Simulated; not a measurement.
# Si: energies, forces and stress near the listed structure, part 2 of 2

How do energy, forces, pressure and gap of Si change under moves of single atoms, random distortions, further strains and shifts, distortions that keep the symmetry? Each case is one self-consistent run.

DFT PBE, scalar-relativistic, plane waves, PAW. The steps go on from the part before.

**8. A change within a subgroup**

What differs from the listed cell: strain xx, yy, zz, yz, xz, xy = +7.6, +2.5, +0.8, +0.0, +0.0, +1.6 %; atoms moved by 0.03 Å root mean square, at most 0.03 Å.

Input file input.yaml:

```yaml
crystal:
  lattice:
    - [2.8692009753, 0.0433156345, 0.0]
    - [-1.3970880478, 2.3435649999, 0.0]
    - [0.0, 0.0, 4.5431756153]
  atoms:
    - { symbol: Si, position: [0.3217133689, 0.6658963646, 0.25] }
    - { symbol: Si, position: [0.6782866311, 0.3341036354, 0.75] }
basis:
  ecutwfc: 420
kpoints:
  mp_grid: { grid: [14, 16, 8] }
hamiltonian:
  xc: pbe
scf:
  occupations: { method: gaussian, width: 0.1 }
output:
  forces: true
  stress: true
  eigenvalues: true
  write_density: true
  write_potential: true
  elf: true
  volumetric_format: npy
```

Command:

```bash
> dft run input.yaml --threads 1 --pin off --max-ram 1331MiB --backend cpu --events-out ev --progress --plain --runs-dir out
```

The log of the run, cut to the lines that bear on the results:

```text
Warning: RAYON_NUM_THREADS=1 ignored (pool sized by the plan → 1); use --threads N
[...]
Pseudopotentials: kind: paw
Pseudopotential: Si, paw, valence charge 4, recommended cutoff 420 eV (normal), Si.paw
Functional definition: PBE
[...]
Crystal: 2 atoms, lattice volume = 30.824 Å³
Basis set: ecut = 420 eV, 601 PW (Γ), exchange–correlation on 40×40×64 points (8 copies of the dense FFT grid, shifted against one another)
Bands: 8, of which v1, the nominal top of the filled ones, is band 4 counted from 1 (3 counted from 0)
Symmetry: 4 space group operations
Space group: P21/m (ITA 11), of the structure as read, at distance tolerance 3.1e-5 Å
k-points: 570 of 1792
[...]
SCF iter   1: F=—  HF=-1270.571712 eV  |F-HF|=—  |Δ(HF+E_count)|=         —  Δρ=2.52e-3  dr2=1.01e-3  ethr=1.77e-3  ⟨swp⟩=5.1  Hψ=34794  notcnv=0
[...]
SCF iter   6: F=-1270.572199 eV  HF=-1270.572199 eV  |F-HF|=2.05e-12  |Δ(HF+E_count)|=  2.89e-10  Δρ=3.41e-7  dr2=2.54e-11  ethr=1.04e-11  ⟨swp⟩=4.7  Hψ=21708  notcnv=0
[...]
SCF converged after 6 iterations
Free energy (F): -1270.572199 eV
[...]
E sigma→0 (E₀):  -1270.570259 eV
Entropy (-TS):   -0.003880 eV (-1.940 meV/atom)
Fermi energy:    9.840224 eV
[...]
--- Forces (eV/Å), atoms counted from 1 ---
  atom   1  Si    -0.03293337     0.00579176     0.00000000
  atom   2  Si     0.03293337    -0.00579176    -0.00000000
[...]
--- Stress (GPa, compression-positive) ---
       -5.709888      -0.185833      -0.000000
       -0.185833      -6.242204      -0.000000
       -0.000000      -0.000000      -3.748879
  P = ⅓ Tr σ = -5.2337 GPa (-52.337 kbar)
--- Band table (eV; the first three rows and the last of 570) ---
  k-point 0: bands = ["-4.0065", "2.5125", "3.3538", "16.7159", "18.0051", "18.3200", "19.4823", "20.4921"]
[...]
```

Wall time 24 s (1 thread of an x86-64 CPU, shared host); peak memory 0.44 GiB.

Density in a lattice plane of the grid's cell (edges 2.87 and 4.54 Å, at 0.334 of the third edge), which holds Si.

Values in e/Å³, 12 rows by 8 columns:
```
0.25 0.19 0.19 0.26 0.35 0.38 0.38 0.34
0.31 0.22 0.23 0.33 0.34 0.22 0.24 0.35
0.34 0.24 0.25 0.35 0.28 0.09 0.11 0.31
0.31 0.22 0.23 0.33 0.34 0.23 0.24 0.35
0.25 0.19 0.19 0.26 0.34 0.37 0.37 0.34
0.22 0.20 0.20 0.22 0.25 0.28 0.28 0.25
0.26 0.27 0.27 0.25 0.22 0.21 0.21 0.23
0.32 0.35 0.35 0.31 0.25 0.20 0.21 0.26
0.35 0.37 0.38 0.34 0.26 0.21 0.22 0.28
0.32 0.35 0.35 0.31 0.25 0.20 0.21 0.26
0.25 0.27 0.27 0.25 0.22 0.21 0.21 0.23
0.22 0.20 0.20 0.22 0.25 0.28 0.28 0.25
```
Columns run along the first of these edges and rows up along the second, over one cell in 8 and 12 even steps from the bottom left corner. Atoms in the plane (fractional): Si at (0.68, 0.75).

ELF in the same plane.

Ten even steps from ' ' (0.30) to '@' (0.72):
```
--..      ::==**%%@@@@@@@@@@%%**
**--..  ..--**%%%%%%%%##%%%%@@%%
##++::..--++%%%%##++======++##%%
%%**==--==##%%##++--====----++%%
@@##==--++##%%##==--**##++--==%%
%%**==--==##%%##++----==----++%%
##++::..--**%%%%##++----==++##@@
**--..  ..--**%%@@%%%%##%%%%@@%%
==..      ::==**%%%%@@@@@@@@%%**
--::......::::--++**********++==
==========------::::------------
**########**++--::..    ..::--++
%%%%%%%%%%%%##++--..      ::==**
@@@@@@@@@@@@%%##==::    ..--++%%
@@@@@@@@@@@@@@##++::    ..--**%%
@@@@@@@@@@@@%%##==::    ..--++##
%%%%%%%%%%%%##++--..      ::==**
**########**++--::..    ..::--++
==========----::::::------------
--::........::--++****##****++==
```
Columns run along the first of these edges and rows up along the second, over one cell in 16 and 20 even steps from the bottom left corner. Atoms in the plane (fractional): Si at (0.68, 0.75).

Both are smooth fields of the valence electrons: close to the nuclei they are not physical.

Outside the cores ELF peaks at 0.74 on the Si–Si line, 0.9 Å from Si; 0.73 in the shell around Si, 0.9 Å from Si.

**9. Changed: basis.precision f64, eigensolver.kind davidson**

input.yaml, as its differences from that of step 8:

```diff
@@ -10,2 +10,3 @@
   ecutwfc: 420
+  precision: f64
 kpoints:
@@ -16,9 +17,6 @@
   occupations: { method: gaussian, width: 0.1 }
+  eigensolver: { kind: davidson }
 output:
   forces: true
+  eigenvalues: true
   stress: true
-  eigenvalues: true
-  write_density: true
-  write_potential: true
-  elf: true
-  volumetric_format: npy
```

Command:

```bash
> dft run input.yaml --threads 1 --pin off --max-ram 1331MiB --backend cpu --events-out ev --progress --plain --runs-dir out
```

The log of the run, cut to the lines that bear on the results:

```text
Warning: RAYON_NUM_THREADS=1 ignored (pool sized by the plan → 1); use --threads N
[...]
[... 3 set-up lines as earlier in the session ...]
[...]
Crystal: 2 atoms, lattice volume = 30.824 Å³
Basis set: ecut = 420 eV, 601 PW (Γ), exchange–correlation on 40×40×64 points (8 copies of the dense FFT grid, shifted against one another)
Bands: 8, of which v1, the nominal top of the filled ones, is band 4 counted from 1 (3 counted from 0)
[... 2 set-up lines as earlier in the session ...]
k-points: 570 of 1792
[...]
SCF iter   1: F=—  HF=-1270.571632 eV  |F-HF|=—  |Δ(HF+E_count)|=         —  Δρ=2.53e-3  dr2=1.01e-3  ethr=1.77e-3  ⟨swp⟩=6.7  Hψ=22851  notcnv=0
[...]
SCF iter   6: F=-1270.572199 eV  HF=-1270.572199 eV  |F-HF|=2.96e-12  |Δ(HF+E_count)|=  3.16e-10  Δρ=1.95e-7  dr2=4.57e-12  ethr=2.09e-12  ⟨swp⟩=4.0  Hψ=11056  notcnv=0
[...]
SCF converged after 6 iterations
Free energy (F): -1270.572199 eV
[...]
E sigma→0 (E₀):  -1270.570259 eV
Entropy (-TS):   -0.003880 eV (-1.940 meV/atom)
Fermi energy:    9.840223 eV
[...]
--- Forces (eV/Å), atoms counted from 1 ---
  atom   1  Si    -0.03293353     0.00579157     0.00000000
  atom   2  Si     0.03293353    -0.00579157    -0.00000000
[...]
--- Stress (GPa, compression-positive) ---
       -5.709902      -0.185838      -0.000000
       -0.185838      -6.242211      -0.000000
       -0.000000      -0.000000      -3.748868
  P = ⅓ Tr σ = -5.2337 GPa (-52.337 kbar)
--- Band table (eV; the first three rows and the last of 570) ---
  k-point 0: bands = ["-4.0065", "2.5125", "3.3538", "16.7159", "18.0051", "18.3200", "19.4823", "20.4921"]
[...]
```

Run time: 22 s. Hardware: 1 thread of an x86-64 CPU, shared host; peak memory 0.38 GiB.

| run | ending | energy change | pressure (GPa) | gap (eV) | force (eV/Å) | cycles | time |
| --- | --- | --- | --- | --- | --- | --- | --- |
| step 8 | converged | 0 | -5.2 | 0.00 | 0.03 | 6 | 24 s |
| variant | converged | 0.0 meV/atom | -5.2 | 0.00 | 0.03 | 6 | 22 s |

Energy and cycle count are those of the reference, so the change (arithmetic precision and solver) left the result and the number of cycles as they were.

**10. All points side by side**

The summary covers parts 1 to 2.

| step | case | energy (meV/atom) | pressure (GPa) | largest force (eV/Å) | gap on the mesh (eV) |
| --- | --- | --- | --- | --- | --- |
| 2 | a single atom displaced | +0.0 | 3.0 | 0.03 | 0.00 |
| 4 | a distortion that keeps the symmetry | +92.2* | 17.6 | 0.00 | 0.00 |
| 5 | a change within the space group | +44.2 | -6.8 | 0.00 | 0.00 |
| 7 | a random distortion, cell strained | +3.7* | -2.7 | 0.23 | 0.00 |
| 8 | a change within a subgroup | +18.8* | -5.2 | 0.03 | 0.00 |

Energies are counted from step 2, with the smearing taken to zero; a star marks another k mesh, which can shift energies by itself, so starred rows don't rank against the others. A gap of 0.00 means none on the mesh at this level.

**Reading.** Among the distorted cells of the listed formula and level the largest force, 0.23 eV/Å, comes in step 7, shared by 2 atoms. The pressure is 17.6 GPa in the smallest cell and -6.8 GPa in the largest; between them shape and moved atoms count too. The distorted cells of the listed formula and level show no gap on the mesh.
